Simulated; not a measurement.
# Cu2As: a trial structure relaxed

Aim: relax Cu2As from this start, structure listed in a database for this formula (P4/nmm, No. 129), and see where it ends.

Program: an electronic-structure code. Level of theory: DFT PBE, scalar-relativistic, plane waves, PAW. These are calculated values, not measurements.

## 1. Starting point

It takes space group P4/nmm (No. 129, tetragonal). Conventional cell: a = 3.774 Å, b = 3.774 Å, c = 5.879 Å, α = 90.00°, β = 90.00°, γ = 90.00°. Cu (site symmetry -4m2) is surrounded by 4 As at 2.53 Å and 8 Cu at 2.58 to 2.67 Å. Cu (site symmetry 4mm) has 5 As at 2.43 to 2.67 Å and 4 Cu at 2.58 Å as nearest neighbours. Around As (site symmetry 4mm) lie 9 Cu at 2.43 to 2.67 Å.

As a file:

```cif
data_structure
_symmetry_space_group_name_H-M 'P 1'
_symmetry_Int_Tables_number 1
_cell_length_a 3.7736
_cell_length_b 3.7736
_cell_length_c 5.8794
_cell_angle_alpha 90.000
_cell_angle_beta 90.000
_cell_angle_gamma 90.000
_cell_volume 83.72
loop_
_atom_site_label
_atom_site_type_symbol
_atom_site_fract_x
_atom_site_fract_y
_atom_site_fract_z
_atom_site_occupancy
Cu1 Cu 0.50000 0.50000 0.00000 1
Cu2 Cu 0.00000 0.00000 0.00000 1
Cu3 Cu 0.50000 0.00000 0.29996 1
Cu4 Cu 0.00000 0.50000 0.70004 1
As1 As 0.50000 0.00000 0.71301 1
As2 As 0.00000 0.50000 0.28699 1
```

## 2. A first look at the start

File input.yaml:

```yaml
crystal:
  lattice:
    - [3.77356671, 0.0, 0.0]
    - [0.0, 3.77356671, 0.0]
    - [0.0, 0.0, 5.8793784]
  atoms:
    - { symbol: Cu, position: [0.5, 0.5, 0.0] }
    - { symbol: Cu, position: [0.0, 0.0, 0.0] }
    - { symbol: Cu, position: [0.5, 0.0, 0.29995633] }
    - { symbol: Cu, position: [0.0, 0.5, 0.70004367] }
    - { symbol: As, position: [0.5, 0.0, 0.71301044] }
    - { symbol: As, position: [0.0, 0.5, 0.28698956] }
basis:
  ecutwfc: 420
kpoints:
  mp_grid: { grid: [6, 6, 4] }
hamiltonian:
  xc: pbe
scf:
  occupations: { method: gaussian, width: 0.1 }
  lower_state_search: "off"
output:
  forces: true
  stress: true
  eigenvalues: true
```

Launch:

```sh
dft run input.yaml --threads 1 --pin off --max-ram 2560MiB --backend cpu --events-out ev --progress --plain --runs-dir out
```

The program printed, shortened:

```text
Warning: RAYON_NUM_THREADS=1 ignored (pool sized by the plan → 1); use --threads N
[...]
Pseudopotentials: kind: paw
Pseudopotential: Cu, paw, valence charge 19, recommended cutoff 420 eV (normal), Cu.paw
Pseudopotential: As, paw, valence charge 15, recommended cutoff 420 eV (normal), As.paw
Functional definition: PBE
[...]
Crystal: 6 atoms, lattice volume = 83.721 Å³
Basis set: ecut = 420 eV, 1619 PW (Γ), exchange–correlation on 54×54×80 points (8 copies of the dense FFT grid, shifted against one another)
Bands: 64, of which v1, the nominal top of the filled ones, is band 53 counted from 1 (52 counted from 0)
Symmetry: 16 space group operations
Space group: P4/nmm (ITA 129), of the structure as read, at distance tolerance 4.4e-5 Å
k-points: 30 of 144
[...]
SCF iter   1: F=—  HF=-36212.781629 eV  |F-HF|=—  |Δ(HF+E_count)|=         —  Δρ=3.19e-3  dr2=5.31e-3  ethr=1.77e-3  ⟨swp⟩=5.2  Hψ=6023  notcnv=0  defer=44
[...]
SCF iter   8: F=-36212.779882 eV  HF=-36212.779882 eV  |F-HF|=1.38e-8  |Δ(HF+E_count)|=   7.50e-8  Δρ=5.17e-6  dr2=1.57e-8  ethr=9.43e-11  ⟨swp⟩=7.8  Hψ=7437  notcnv=0
[...]
SCF converged after 8 iterations
Free energy (F): -36212.779882 eV
[...]
E sigma→0 (E₀):  -36212.772728 eV
Entropy (-TS):   -0.014308 eV (-2.385 meV/atom)
Fermi energy:    15.366720 eV
[...]
--- Forces (eV/Å), atoms counted from 1 ---
  atom   1  Cu     0.00000000     0.00000000     0.00000000
  atom   2  Cu     0.00000000     0.00000000    -0.00000000
  atom   3  Cu     0.00000000     0.00000000     0.04233529
  atom   4  Cu     0.00000000     0.00000000    -0.04233529
  atom   5  As     0.00000000     0.00000000    -0.18085418
  atom   6  As     0.00000000     0.00000000     0.18085418
[...]
--- Stress (GPa, compression-positive) ---
        4.507150       0.000000       0.000000
        0.000000       4.507150       0.000000
        0.000000       0.000000       3.563252
  P = ⅓ Tr σ = 4.1925 GPa (41.925 kbar)
--- Band table (eV; the first three rows and the last of 30) ---
[...]
```

Wall time 7.3 s (1 thread of Intel Xeon Platinum 8488C (Sapphire Rapids), shared host); peak memory 0.46 GiB.

Read-out: pressure 4.2 GPa, largest force 0.18 eV/Å, gap on this mesh none (metal). With stress or forces this large, a rough relaxation on a coarse mesh goes ahead of the careful one.

## 3. A loose first relaxation

input.yaml, as its differences from that of step 2:

```diff
@@ -15,3 +15,3 @@
 kpoints:
-  mp_grid: { grid: [6, 6, 4] }
+  mp_grid: { grid: [4, 4, 4] }
 hamiltonian:
@@ -25 +25,6 @@
   eigenvalues: true
+relax:
+  adjacent_minimum: "off"
+  f_tol: 0.04
+  max_steps: 70
+  cell: { stress_tol: 0.4 }
```

Launch:

```sh
dft run input.yaml --threads 1 --pin off --max-ram 2560MiB --backend cpu --events-out ev --progress --plain --runs-dir out
```

The program printed:

```text
Warning: RAYON_NUM_THREADS=1 ignored (pool sized by the plan → 1); use --threads N
Engine: dft, x86_64-unknown-linux-gnu
[... 4 set-up lines as earlier in the session ...]
  parameter kappa = 0.804
  parameter beta = 0.06672455060314922
  exchange = pbe_x(kappa = kappa, mu = beta*pi^2/3)
  correlation = pbe_c(beta = beta)
Crystal: 6 atoms, lattice volume = 83.721 Å³
Basis set: ecut = 420 eV, 1619 PW (Γ), exchange–correlation on 54×54×80 points (8 copies of the dense FFT grid, shifted against one another)
Bands: 64, of which v1, the nominal top of the filled ones, is band 53 counted from 1 (52 counted from 0)
[... 2 set-up lines as earlier in the session ...]
k-points: 18 of 64
Non-local potential: Cu, projectors of the file, l = 0: 3, l = 1: 2, l = 2: 3, l = 3: 1
Non-local potential: As, projectors of the file, l = 0: 2, l = 1: 2, l = 2: 3, l = 3: 1
PAW form: soft (Blöchl's): semilocal exchange-correlation on the pseudo side does not see the compensation charge
PAW one-centre angular grid: Cu, 590 points (default); XC on 64 Gauss nodes
PAW one-centre angular grid: As, 590 points (default); XC on 64 Gauss nodes
Initial density: superposition of atomic densities (neutral atoms: chi_scale 0, normalization atom), corrected by the library's trained network
Initial wavefunctions: pseudopotential atomic-orbital guess
Functional: x = pbe(κ = 0.804, μ = 0.2195149727645171), c = pbe(β = 0.06672455060314922)
SCF iter   1: F=—  HF=-36212.943400 eV  |F-HF|=—  |Δ(HF+E_count)|=         —  Δρ=3.71e-3  dr2=1.03e-2  ethr=1.77e-3  ⟨swp⟩=5.3  Hψ=3622  notcnv=0  defer=26
preconditioner: auto → LDOS  [metal: Δε(μ)=0.040 eV  Ē_g=9.558 eV  σ=0.100 eV  W_gap=0.22  n_scr=36 (ndim 8)  ℏωp=29.8 eV  f_vac=0.011  D(μ)=1.31/eV (n_scr^D=6)  β→1.0]
SCF iter   2: F=—  HF=-36212.944371 eV  |F-HF|=—  |Δ(HF+E_count)|=   9.71e-4  Δρ=4.96e-3  dr2=1.45e-2  ethr=9.73e-6  ⟨swp⟩=2.8  Hψ=2344  notcnv=0  defer=45
SCF iter   3: F=—  HF=-36212.942434 eV  |F-HF|=—  |Δ(HF+E_count)|=   1.94e-3  Δρ=3.05e-3  dr2=4.32e-3  ethr=9.73e-6  ⟨swp⟩=2.0  Hψ=1997  notcnv=0  defer=45
SCF iter   4: F=—  HF=-36212.941259 eV  |F-HF|=—  |Δ(HF+E_count)|=   1.18e-3  Δρ=5.31e-4  dr2=2.00e-4  ethr=4.07e-6  ⟨swp⟩=2.0  Hψ=1480  notcnv=0  defer=45
SCF iter   5: F=—  HF=-36212.941213 eV  |F-HF|=—  |Δ(HF+E_count)|=   4.53e-5  Δρ=1.25e-4  dr2=7.64e-6  ethr=1.88e-7  ⟨swp⟩=2.0  Hψ=1455  notcnv=0  defer=45
SCF iter   6: F=—  HF=-36212.941205 eV  |F-HF|=—  |Δ(HF+E_count)|=   8.57e-6  Δρ=8.35e-5  dr2=3.52e-6  ethr=7.21e-9  ⟨swp⟩=2.0  Hψ=2008  notcnv=0  defer=45
SCF iter   7: F=—  HF=-36212.941204 eV  |F-HF|=—  |Δ(HF+E_count)|=   4.41e-7  Δρ=3.53e-5  dr2=6.34e-7  ethr=3.32e-9  ⟨swp⟩=1.3  Hψ=1125  notcnv=0  defer=45
SCF iter   8: F=-36212.941204 eV  HF=-36212.941204 eV  |F-HF|=2.64e-8  |Δ(HF+E_count)|=   9.11e-8  Δρ=6.80e-6  dr2=2.38e-8  ethr=9.43e-11  ⟨swp⟩=7.2  Hψ=5384  notcnv=0
SCF 1 converged in 8 iterations: F = -36212.941204 eV  dr2 = 2.38e-8
relax step   1: F+E_penalty+E_count = -36212.94120415 eV  Δ(F+E_penalty+E_count) = +0.000e0 eV  max|allowed force component| = 8.604e-2 eV/Å  Δτ_max = 0.0000 Å  P = +3.732 GPa  Ω = 83.721 Å³  (8 SCF iters, dr2 threshold 1.00e-7 eV, accepted)
Crystal: 6 atoms, lattice volume = 85.566 Å³
Basis set: ecut = 420 eV, 1683 PW (Γ), exchange–correlation on 54×54×80 points (8 copies of the dense FFT grid, shifted against one another)
Initial density: handed on by an earlier stage of this run
Initial wavefunctions: those handed on with the density
iter 1 solved again at ethr=1.78e-5 eV; its pass at ethr=3.10e-3 eV (dr2=1.89e-2 eV) is discarded
SCF iter   1: F=—  HF=-36212.971087 eV  |F-HF|=—  |Δ(HF+E_count)|=         —  Δρ=5.58e-3  dr2=1.91e-2  ethr=1.78e-5  ⟨swp⟩=1.8  Hψ=4474  notcnv=0
preconditioner: auto → LDOS  [metal: Δε(μ)=0.081 eV  Ē_g=9.406 eV  σ=0.100 eV  W_gap=0.38  n_scr=36 (ndim 8)  ℏωp=29.5 eV  f_vac=0.012  D(μ)=1.45/eV (n_scr^D=6)  β→1.0]
SCF iter   2: F=—  HF=-36212.983367 eV  |F-HF|=—  |Δ(HF+E_count)|=   1.23e-2  Δρ=1.17e-2  dr2=6.53e-2  ethr=1.78e-5  ⟨swp⟩=2.0  Hψ=2293  notcnv=0  recentre
SCF iter   3: F=—  HF=-36212.967638 eV  |F-HF|=—  |Δ(HF+E_count)|=   1.57e-2  Δρ=1.66e-3  dr2=1.64e-3  ethr=1.78e-5  ⟨swp⟩=2.0  Hψ=2375  notcnv=0  defer=35
SCF iter   4: F=—  HF=-36212.967294 eV  |F-HF|=—  |Δ(HF+E_count)|=   3.44e-4  Δρ=2.59e-4  dr2=3.56e-5  ethr=1.55e-6  ⟨swp⟩=2.0  Hψ=1502  notcnv=0  defer=35
SCF iter   5: F=—  HF=-36212.967259 eV  |F-HF|=—  |Δ(HF+E_count)|=   3.45e-5  Δρ=1.60e-4  dr2=1.05e-5  ethr=3.36e-8  ⟨swp⟩=2.0  Hψ=1500  notcnv=0  defer=35
SCF iter   6: F=—  HF=-36212.967260 eV  |F-HF|=—  |Δ(HF+E_count)|=   5.17e-7  Δρ=4.56e-5  dr2=1.21e-6  ethr=9.89e-9  ⟨swp⟩=2.0  Hψ=1500  notcnv=0  defer=35
SCF iter   7: F=-36212.967260 eV  HF=-36212.967260 eV  |F-HF|=2.82e-8  |Δ(HF+E_count)|=   4.39e-8  Δρ=1.20e-5  dr2=6.51e-8  ethr=5.66e-10  ⟨swp⟩=7.1  Hψ=4987  notcnv=0
SCF 2 converged in 7 iterations: F = -36212.967260 eV  dr2 = 6.51e-8
relax step   2: F+E_penalty+E_count = -36212.96725959 eV  Δ(F+E_penalty+E_count) = -2.606e-2 eV  max|allowed force component| = 2.277e-2 eV/Å  Δτ_max = 0.0049 Å  P = +1.075 GPa  Ω = 85.566 Å³  energy of the carried Pulay correction = -9.887e-4 eV  (7 SCF iters, dr2 threshold 6.00e-7 eV, accepted)
Crystal: 6 atoms, lattice volume = 86.312 Å³
Basis set: ecut = 420 eV, 1699 PW (Γ), exchange–correlation on 54×54×80 points (8 copies of the dense FFT grid, shifted against one another)
iter 1 solved again at ethr=2.81e-6 eV; its pass at ethr=3.10e-3 eV (dr2=2.97e-3 eV) is discarded
SCF iter   1: F=—  HF=-36212.970120 eV  |F-HF|=—  |Δ(HF+E_count)|=         —  Δρ=2.22e-3  dr2=3.02e-3  ethr=2.81e-6  ⟨swp⟩=2.1  Hψ=4570  notcnv=0
preconditioner: auto → LDOS  [metal: Δε(μ)=0.023 eV  Ē_g=9.331 eV  σ=0.100 eV  W_gap=0.13  n_scr=36 (ndim 8)  ℏωp=29.4 eV  f_vac=0.012  D(μ)=1.48/eV (n_scr^D=6)  β→1.0]
SCF iter   2: F=—  HF=-36212.972028 eV  |F-HF|=—  |Δ(HF+E_count)|=   1.91e-3  Δρ=4.59e-3  dr2=1.01e-2  ethr=2.81e-6  ⟨swp⟩=2.0  Hψ=2108  notcnv=0  recentre
SCF iter   3: F=—  HF=-36212.969583 eV  |F-HF|=—  |Δ(HF+E_count)|=   2.44e-3  Δρ=6.71e-4  dr2=2.67e-4  ethr=2.81e-6  ⟨swp⟩=2.0  Hψ=2108  notcnv=0
SCF iter   4: F=—  HF=-36212.969491 eV  |F-HF|=—  |Δ(HF+E_count)|=   9.12e-5  Δρ=9.16e-5  dr2=4.48e-6  ethr=2.52e-7  ⟨swp⟩=2.0  Hψ=1535  notcnv=0
SCF iter   5: F=—  HF=-36212.969492 eV  |F-HF|=—  |Δ(HF+E_count)|=   4.42e-7  Δρ=6.52e-5  dr2=1.83e-6  ethr=5.66e-10  ⟨swp⟩=5.6  Hψ=4902  notcnv=0
SCF iter   6: F=-36212.969492 eV  HF=-36212.969492 eV  |F-HF|=5.99e-8  |Δ(HF+E_count)|=   1.92e-8  Δρ=1.68e-5  dr2=1.40e-7  ethr=5.66e-10  ⟨swp⟩=3.0  Hψ=4213  notcnv=0
SCF 3 converged in 6 iterations: F = -36212.969492 eV  dr2 = 1.40e-7
relax step   3: F+E_penalty+E_count = -36212.96949167 eV  Δ(F+E_penalty+E_count) = -2.232e-3 eV  max|allowed force component| = 3.891e-3 eV/Å  Δτ_max = 0.0009 Å  P = +0.079 GPa  Ω = 86.312 Å³  energy of the carried Pulay correction = -1.382e-3 eV  (6 SCF iters, dr2 threshold 6.00e-7 eV, accepted)
Initial wavefunctions: pseudopotential atomic-orbital guess (no wavefunctions were taken with the density)
iter 1 solved again at ethr=1.55e-8 eV; its pass at ethr=3.10e-3 eV (dr2=1.64e-5 eV) is discarded
SCF iter   1: F=—  HF=-36212.969821 eV  |F-HF|=—  |Δ(HF+E_count)|=         —  Δρ=5.16e-4  dr2=5.28e-6  ethr=1.55e-8  ⟨swp⟩=3.5  Hψ=6934  notcnv=0
preconditioner: auto → LDOS  [metal: Δε(μ)=0.080 eV  Ē_g=9.306 eV  σ=0.100 eV  W_gap=0.37  n_scr=36 (ndim 8)  ℏωp=29.4 eV  f_vac=0.012  D(μ)=1.47/eV (n_scr^D=6)  β→1.0]
SCF iter   2: F=—  HF=-36212.970763 eV  |F-HF|=—  |Δ(HF+E_count)|=   9.42e-4  Δρ=1.58e-4  dr2=1.23e-5  ethr=4.98e-9  ⟨swp⟩=2.0  Hψ=2108  notcnv=0
SCF iter   3: F=—  HF=-36212.970762 eV  |F-HF|=—  |Δ(HF+E_count)|=   5.91e-7  Δρ=1.48e-4  dr2=1.04e-5  ethr=4.98e-9  ⟨swp⟩=2.0  Hψ=2109  notcnv=0
SCF iter   4: F=—  HF=-36212.970760 eV  |F-HF|=—  |Δ(HF+E_count)|=   2.36e-6  Δρ=5.65e-5  dr2=1.53e-6  ethr=4.98e-9  ⟨swp⟩=2.0  Hψ=1541  notcnv=0
SCF iter   5: F=—  HF=-36212.970760 eV  |F-HF|=—  |Δ(HF+E_count)|=   3.67e-7  Δρ=1.43e-5  dr2=1.02e-7  ethr=1.44e-9  ⟨swp⟩=2.0  Hψ=1508  notcnv=0
SCF iter   6: F=-36212.970760 eV  HF=-36212.970760 eV  |F-HF|=1.95e-9  |Δ(HF+E_count)|=   2.24e-8  Δρ=1.76e-6  dr2=1.64e-9  ethr=3.62e-12  ⟨swp⟩=3.4  Hψ=4692  notcnv=0
SCF 4 converged in 6 iterations: F = -36212.970760 eV  dr2 = 1.64e-9
relax step   4: F+E_penalty+E_count = -36212.97075957 eV  Δ(F+E_penalty+E_count) = -1.268e-3 eV  max|allowed force component| = 3.676e-3 eV/Å  Δτ_max = 0.0000 Å  P = +0.062 GPa  Ω = 86.312 Å³  stress off target by 1.43e-1 GPa  SCF on the basis re-selected at this cell (its energy is not comparable with the rows above)  (6 SCF iters)
basis re-selected at this cell: Δ(F+E_penalty+E_count) = -1.268e-3 eV, ΔP = -0.017 GPa vs the last step (what re-selecting the basis moved, of the pressure what is left beyond the Pulay correction that the steps carried, after the strain that the cell walked since its last selection, with what the two solves' SCF thresholds leave and, on support functions, any second-order correction that the steps lacked; it is no measure of the basis error at this ecutwfc). This SCF's stress stands 1.43e-1 GPa from its target on what of the cell is left free (relax.cell.stress_tol is 4.00e-1 GPa) and its largest allowed force component is 3.68e-3 eV/Å (relax.f_tol is 4.00e-2 eV/Å): within both
SCF converged after 6 iterations
Free energy (F): -36212.970760 eV
Harris-Foulkes:  -36212.970760 eV  (|F-HF|=1.95e-9)
Internal energy: -36212.963424 eV  (E = F + TS)
E sigma→0 (E₀):  -36212.967092 eV
Entropy (-TS):   -0.007335 eV (-1.223 meV/atom)
Fermi energy:    14.862541 eV
--- Per-component energies (eV) ---
  E_band       = -1951.287421
  E_kinetic    = 1405.071243
  E_local      = -21272.871276  (includes V_loc(G=0)·N_el)
  E_nonlocal   = 233.722447
  E_hartree    = 9834.540346
  E_xc         = -515.173558
  E_vxc        = -619.002165  (∫ρ·V_xc dr)
  E_paw        = -10335.037214  (= ΣΔE_a)
  E_vpaw       = -1367.295860  (= ΣTr[D̂ρ^β])
  E_aug_tail   = 0.001129  (compensation charges beyond the density's cutoff)
  E_ewald      = -15563.216540
  E_smearing   = -0.007335  (= −TS)
  E_closure    = 0.000000  (closes the sum)
  Σ components = -36212.970760   (vs F -36212.970760, Δ=0.00e0)
--- Forces (eV/Å), atoms counted from 1 ---
  atom   1  Cu     0.00000000     0.00000000    -0.00000000
  atom   2  Cu     0.00000000     0.00000000     0.00000000
  atom   3  Cu     0.00000000     0.00000000     0.00367634
  atom   4  Cu     0.00000000     0.00000000    -0.00367634
  atom   5  As     0.00000000     0.00000000    -0.00275326
  atom   6  As     0.00000000     0.00000000     0.00275326
  max |Σ_I F_I| component: 0.00e0 eV/Å
--- Stress (GPa, compression-positive) ---
        0.021793       0.000000       0.000000
        0.000000       0.021793       0.000000
        0.000000       0.000000       0.143119
  P = ⅓ Tr σ = 0.0622 GPa (0.622 kbar)
--- Band table (eV; the first three rows and the last of 18) ---
  k-point 0: bands = ["-98.2761", "-98.2720", "-97.8535", "-97.8535", "-55.6941", "-55.6881", "-55.6460", "-55.6460", "-55.6189", "-55.6189", "-55.2601", "-55.2588", "-55.2294", "-55.2294", "-55.2293", "-55.2293", "-21.1958", "-21.1948", "-21.1946", "-21.1934", "-21.1735", "-21.1735", "-21.1711", "-21.1711", "-21.1685", "-21.1676", "1.5131", "3.3959", "7.9244", "9.9897", "10.1808", "10.1808", "10.5781", "10.7766", "10.9478", "11.3231", "11.3231", "11.5993", "11.6600", "11.7611", "11.7611", "11.9640", "12.0068", "12.2215", "12.2722", "12.4117", "12.4117", "12.4270", "12.5054", "12.5054", "12.5910", "13.9069", "15.3862", "15.6537", "15.6537", "17.2203", "18.7453", "20.1264", "20.1264", "20.6733", "22.0388", "23.4795", "23.8018", "24.0638"]
  k-point 1: bands = ["-98.2761", "-98.2719", "-97.8535", "-97.8535", "-55.6941", "-55.6881", "-55.6460", "-55.6460", "-55.6189", "-55.6189", "-55.2600", "-55.2590", "-55.2295", "-55.2295", "-55.2292", "-55.2292", "-21.1957", "-21.1949", "-21.1946", "-21.1935", "-21.1734", "-21.1734", "-21.1712", "-21.1712", "-21.1685", "-21.1675", "1.7197", "3.0169", "8.2253", "9.7277", "10.1875", "10.1875", "10.5842", "10.8473", "11.2268", "11.4030", "11.4030", "11.5591", "11.5992", "11.6303", "11.6303", "11.8868", "12.0068", "12.0068", "12.0776", "12.2138", "12.3356", "12.4593", "12.5910", "13.1953", "13.1953", "13.6515", "15.2330", "15.2330", "15.8779", "17.6047", "18.8712", "19.6176", "20.1071", "20.5483", "20.5483", "24.2466", "24.2466", "24.5959"]
  k-point 2: bands = ["-98.2761", "-98.2719", "-97.8535", "-97.8535", "-55.6941", "-55.6881", "-55.6460", "-55.6460", "-55.6189", "-55.6189", "-55.2597", "-55.2593", "-55.2296", "-55.2296", "-55.2291", "-55.2291", "-21.1956", "-21.1951", "-21.1945", "-21.1935", "-21.1733", "-21.1733", "-21.1713", "-21.1713", "-21.1685", "-21.1675", "2.2460", "2.3362", "8.7748", "9.1301", "10.1949", "10.1949", "10.5905", "10.9422", "11.4369", "11.4517", "11.4517", "11.5002", "11.6372", "11.6372", "11.6483", "11.7558", "11.7558", "11.8453", "12.1125", "12.2089", "12.4859", "12.5910", "12.6875", "13.2730", "13.8631", "13.8631", "14.5909", "14.5909", "16.6022", "17.2673", "18.8161", "19.1407", "19.5345", "21.1089", "21.1089", "23.4202", "23.4955", "23.4955"]
  k-point 17: bands = ["-98.2740", "-98.2740", "-97.8535", "-97.8535", "-55.6913", "-55.6913", "-55.6490", "-55.6490", "-55.6164", "-55.6164", "-55.2591", "-55.2591", "-55.2297", "-55.2297", "-55.2294", "-55.2294", "-21.1953", "-21.1953", "-21.1917", "-21.1917", "-21.1739", "-21.1739", "-21.1717", "-21.1717", "-21.1666", "-21.1666", "3.7361", "3.7361", "8.7358", "8.7358", "9.8551", "9.8551", "10.0277", "10.0277", "10.7664", "10.7664", "11.0892", "11.0892", "11.4213", "11.4213", "11.6282", "11.6282", "11.9618", "11.9618", "12.2350", "12.2350", "12.3524", "12.3524", "12.4251", "12.4251", "12.5434", "12.5434", "13.1527", "13.1527", "17.9149", "17.9149", "19.1042", "19.1042", "19.7803", "19.7803", "21.1796", "21.1796", "27.1788", "27.1788"]
--- Relaxed structure (3 steps of the walk, 3 accepted, 1 SCFs on fresh bases) ---
  F+E_penalty+E_count = -36212.97075957 eV   max|allowed force component| = 3.676e-3 eV/Å   (the final SCF, on the basis selected at the relaxed cell)
  cell:  # Å, volume = 86.3118 Å³
    - [3.818392459381405, -8.306486491199224e-35, 0.0]
    - [-8.306486491199224e-35, 3.818392459381405, 0.0]
    - [0.0, 0.0, 5.919829384270046]
  atoms:
    - { symbol: Cu, position: [0.5, 0.5, 3.0734603182016214e-21] }
    - { symbol: Cu, position: [4.90520484556328e-36, -6.811630776226741e-37, 3.0734603182016214e-21] }
    - { symbol: Cu, position: [0.5, -1.827510696060827e-37, 0.29897928920334366] }
    - { symbol: Cu, position: [4.194967734139639e-37, 0.5, 0.7010207107966562] }
    - { symbol: As, position: [0.5, 1.162961352038719e-37, 0.7132013153887088] }
    - { symbol: As, position: [-6.159541732405035e-36, 0.5, 0.2867986846112911] }
```

Wall time 25 s (1 thread of Intel Xeon Platinum 8488C (Sapphire Rapids), shared host); peak memory 0.46 GiB.

Relaxation path:

```csv
step,energy from step 1 (eV/cell),largest force component (eV/Å),pressure (GPa),volume (Å³)
1,0.0000,0.0860,3.73,83.72
2,-0.0261,0.0228,1.07,85.57
3,-0.0283,0.0039,0.08,86.31
4,-0.0296,0.0037,0.06,86.31
```

Step 1 is the start. Step 4 repeats the geometry before it on a plane-wave basis chosen anew for that cell, so its energy need not be comparable with the rows above.

|  | before | after | change |
| --- | --- | --- | --- |
| a (Å) | 3.774 | 3.818 | +1.2 % |
| b (Å) | 3.774 | 3.818 | +1.2 % |
| c (Å) | 5.879 | 5.920 | +0.7 % |
| volume (Å³/atom) | 13.95 | 14.39 | +3.1 % |
| shortest distance (Å) | 2.429 | 2.452 | +1.0 % |
| space group (0.01 Å) | P4/nmm | P4/nmm | same |

The run keeps the 16 symmetry operations of the start, so it could not have lowered the symmetry.

[end of part 1 of 2]
